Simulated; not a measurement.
# Si on a Ti(100) slab cut from the P6/mmm phase: a line through a two-coordinate scan, part 4 of 4

How does the energy of Si on a Ti(100) slab cut from the P6/mmm phase (6 atoms of substrate and one adsorbate in a 1 × 1 cell) vary with position of Si7 along the second surface vector, from above Ti6, at position of Si7 along the first surface vector, from above Ti6 = 0.000?

DFT PBE, scalar-relativistic, plane waves, PAW. The steps go on from the part before.

## Step 9: Grid point (0/6, 5/10) of the map's two axes

input.yaml

```yaml
crystal:
  lattice:
    - [2.8319727849, 0.0, 0.0]
    - [0.0, 4.5793473376, 0.0]
    - [0.0, 0.0, 22.0506931396]
  atoms:
    - { symbol: Ti, position: [0.5, 0.0, 0.1814001934] }
    - { symbol: Ti, position: [0.0, 0.5, 0.2413504045] }
    - { symbol: Ti, position: [0.5, 0.0, 0.3013006156] }
    - { symbol: Ti, position: [0.5, 0.5, 0.3625816749] }
    - { symbol: Ti, position: [0.0, 0.0, 0.4208168374] }
    - { symbol: Ti, position: [0.5, 0.5, 0.478474444] }
    - { symbol: Si, position: [0.5, 1.0, 0.5220104904] }
basis:
  ecutwfc: 420
kpoints:
  mp_grid: { grid: [9, 6, 1] }
hamiltonian:
  xc: pbe
  pseudopotentials: { kind: paw, paw: { folder: soft_1 } }
scf:
  occupations: { method: gaussian, width: 0.1 }
output:
  forces: true
  eigenvalues: true
relax:
  adjacent_minimum: "off"
  f_tol: 0.025
  max_steps: 16
  constraints: [{ sites: [0, 1, 2, 3, 4, 5] }, { sites: [6], fix: xy }]
efield:
  axis: 3
  dipole_correction: true
  ramp_width: 0.04
```

Command:

```console
$ dft run input.yaml --threads 2 --pin off --max-ram 6144MiB --backend cpu --events-out ev --progress --plain --runs-dir out
```

Log:

```text
[... 65 lines left out ...]
SCF 4 converged in 2 iterations: F = -15631.169643 eV  dr2 = 2.31e-8
relax step   4: F+E_penalty+E_count = -15631.16964336 eV  Δ(F+E_penalty+E_count) = -5.911e-8 eV  max|allowed force component| = 2.768e-3 eV/Å  Δτ_max = 0.0000 Å  (2 SCF iters, accepted)
SCF converged after 2 iterations
Free energy (F): -15631.169643 eV
Harris-Foulkes:  -15631.169643 eV  (|F-HF|=1.71e-8)
Internal energy: -15631.119863 eV  (E = F + TS)
E sigma→0 (E₀):  -15631.144753 eV
Entropy (-TS):   -0.049780 eV (-7.111 meV/atom)
Fermi energy:    2.928817 eV
Dipole field:    D = -0.075602 V/Å  (p = -0.119477 e·Å, saw-weighted, corrected)
Work function:   Φ+ = 5.0500 eV   Φ− = 3.3829 eV
Levels:          The Fermi level and band energies are counted from a zero that moves with the ramp; work functions are not
--- Per-component energies (eV) ---
  E_band       = -1698.094320
  E_kinetic    = 1723.439387
  E_local      = -62384.319925  (includes V_loc(G=0)·N_el)
  E_nonlocal   = 387.816832
  E_hartree    = 30268.747681
  E_xc         = -750.032744
  E_vxc        = -915.788473  (∫ρ·V_xc dr)
  E_paw        = -6764.795011  (= ΣΔE_a)
  E_vpaw       = -1045.425691  (= ΣTr[D̂ρ^β])
  E_aug_tail   = -0.000431  (compensation charges beyond the density's cutoff)
  E_efield     = 0.004516  (sawtooth field / dipole correction)
  E_vefield    = -1.302474  (∫n·V_field dr)
  E_ewald      = 21888.019833
  E_smearing   = -0.049780  (= −TS)
  E_closure    = 0.000000  (closes the sum)
  Σ components = -15631.169643   (vs F -15631.169643, Δ=0.00e0)
--- Forces (eV/Å), atoms counted from 1 ---
  atom   1  Ti     0.00000000     0.00000000     0.36380712
  atom   2  Ti     0.00000000     0.00000000     0.04846562
  atom   3  Ti     0.00000000     0.00000000    -0.33785098
  atom   4  Ti     0.00000000     0.00000000    -0.42936252
  atom   5  Ti     0.00000000     0.00000000     0.05182809
  atom   6  Ti     0.00000000     0.00000000     0.30579874
  atom   7  Si     0.00000000     0.00000000    -0.00276841
  max |Σ_I F_I| component: 8.23e-5 eV/Å
--- Band table (eV; the first three rows and the last of 20) ---
  k-point 0: bands = ["-53.9968", "-53.8842", "-53.8727", "-53.7069", "-53.6297", "-53.5004", "-30.4921", "-30.3832", "-30.3024", "-30.2769", "-30.1887", "-30.1504", "-30.1283", "-29.9815", "-29.9238", "-29.8613", "-29.8474", "-29.8362", "-29.7919", "-29.7198", "-29.6876", "-29.6190", "-29.5931", "-29.5541", "-5.8468", "-2.5029", "-1.1036", "0.2643", "0.6266", "0.9772", "0.9960", "1.5330", "1.7840", "2.1454", "2.2171", "2.4098", "2.7263", "2.8681", "3.0937", "3.1493", "3.2806", "3.5075", "3.7461", "3.9631", "4.0884", "4.4203"]
[... 3 lines left out ...]
--- Relaxed structure (4 steps of the walk, 4 accepted, 0 SCFs on fresh bases) ---
  F+E_penalty+E_count = -15631.16964336 eV   max|allowed force component| = 2.768e-3 eV/Å
  atoms:
    - { symbol: Ti, position: [0.49999999999999994, 0.0, 0.18140019339999994] }
    - { symbol: Ti, position: [0.0, 0.4999999999999999, 0.24135040449999995] }
    - { symbol: Ti, position: [0.49999999999999994, 0.0, 0.30130061559999993] }
    - { symbol: Ti, position: [0.49999999999999994, 0.4999999999999999, 0.36258167489999993] }
    - { symbol: Ti, position: [0.0, 0.0, 0.4208168373999999] }
    - { symbol: Ti, position: [0.49999999999999994, 0.4999999999999999, 0.47847444399999994] }
    - { symbol: Si, position: [0.49999999999999994, 0.9999999999999998, 0.5279503673016043] }
```

Wall time 94 s (2 threads of Arm Neoverse N1, shared host); peak memory 0.57 GiB.

Over 4 steps the energy fell by 0.047 eV, and no atom moved more than 0.13 Å.

From the log: work function 5.05 eV (top face), 3.38 eV (bottom face); dipole along +c -0.119 e·Å per cell.

## Step 10: Results

This closing draws on all 4 parts.

| position of Si7 along the second surface vector, from above Ti6 | step | energy (eV) | slope (eV per unit fraction) | height above the surface (Å) | work function of the top face (eV) | dipole moment (e·Å) |
| --- | --- | --- | --- | --- | --- | --- |
| 0.0 | 3 | 2.05 | 0.0 | 2.51 | 5.092 | −0.121 |
| 0.1 | 4 | 2.01 | −0.9 | 2.46 | 5.064 | −0.119 |
| 0.2 | 5 | 1.85 | −2.3 | 2.30 | 5.005 | −0.115 |
| 0.3 | 6 | 1.51 | −4.9 | 1.99 | 4.945 | −0.112 |
| 0.4 | 8 | 0.68 | −11.4 | 1.38 | 4.930 | −0.111 |
| 0.5 | 9 | 0.00 | 0.0 | 1.09 | 5.050 | −0.119 |
| 0.6 | – | 0.68 | 11.4 | 1.38 | 4.930 | −0.111 |
| 0.7 | – | 1.51 | 4.9 | 1.99 | 4.945 | −0.112 |
| 0.8 | – | 1.85 | 2.3 | 2.30 | 5.005 | −0.115 |
| 0.9 | – | 2.01 | 0.9 | 2.46 | 5.064 | −0.119 |

Energies count from the lowest point of the line. Rows without a step come from runs not printed here or follow by symmetry. Slopes come from the forces (and the stress, where the cell changes), not from differences of energies.

```csv
run,outcome
"step 7, run with mp_grid.shift [0.5, 0.5, 0.0], ecutwfc left out (against step 6)",+3.2 meV/atom
```

In words: Along the line the energy is lowest at 0.5. Energies and slopes round the minimum, fitted together, put the minimum at 0.50, with a curvature of about 160 eV per (unit fraction)². The highest point computed, at 0.0, lies 2.05 eV above the lowest. This is one cut through a surface in two coordinates; the map's lowest point lies off it.
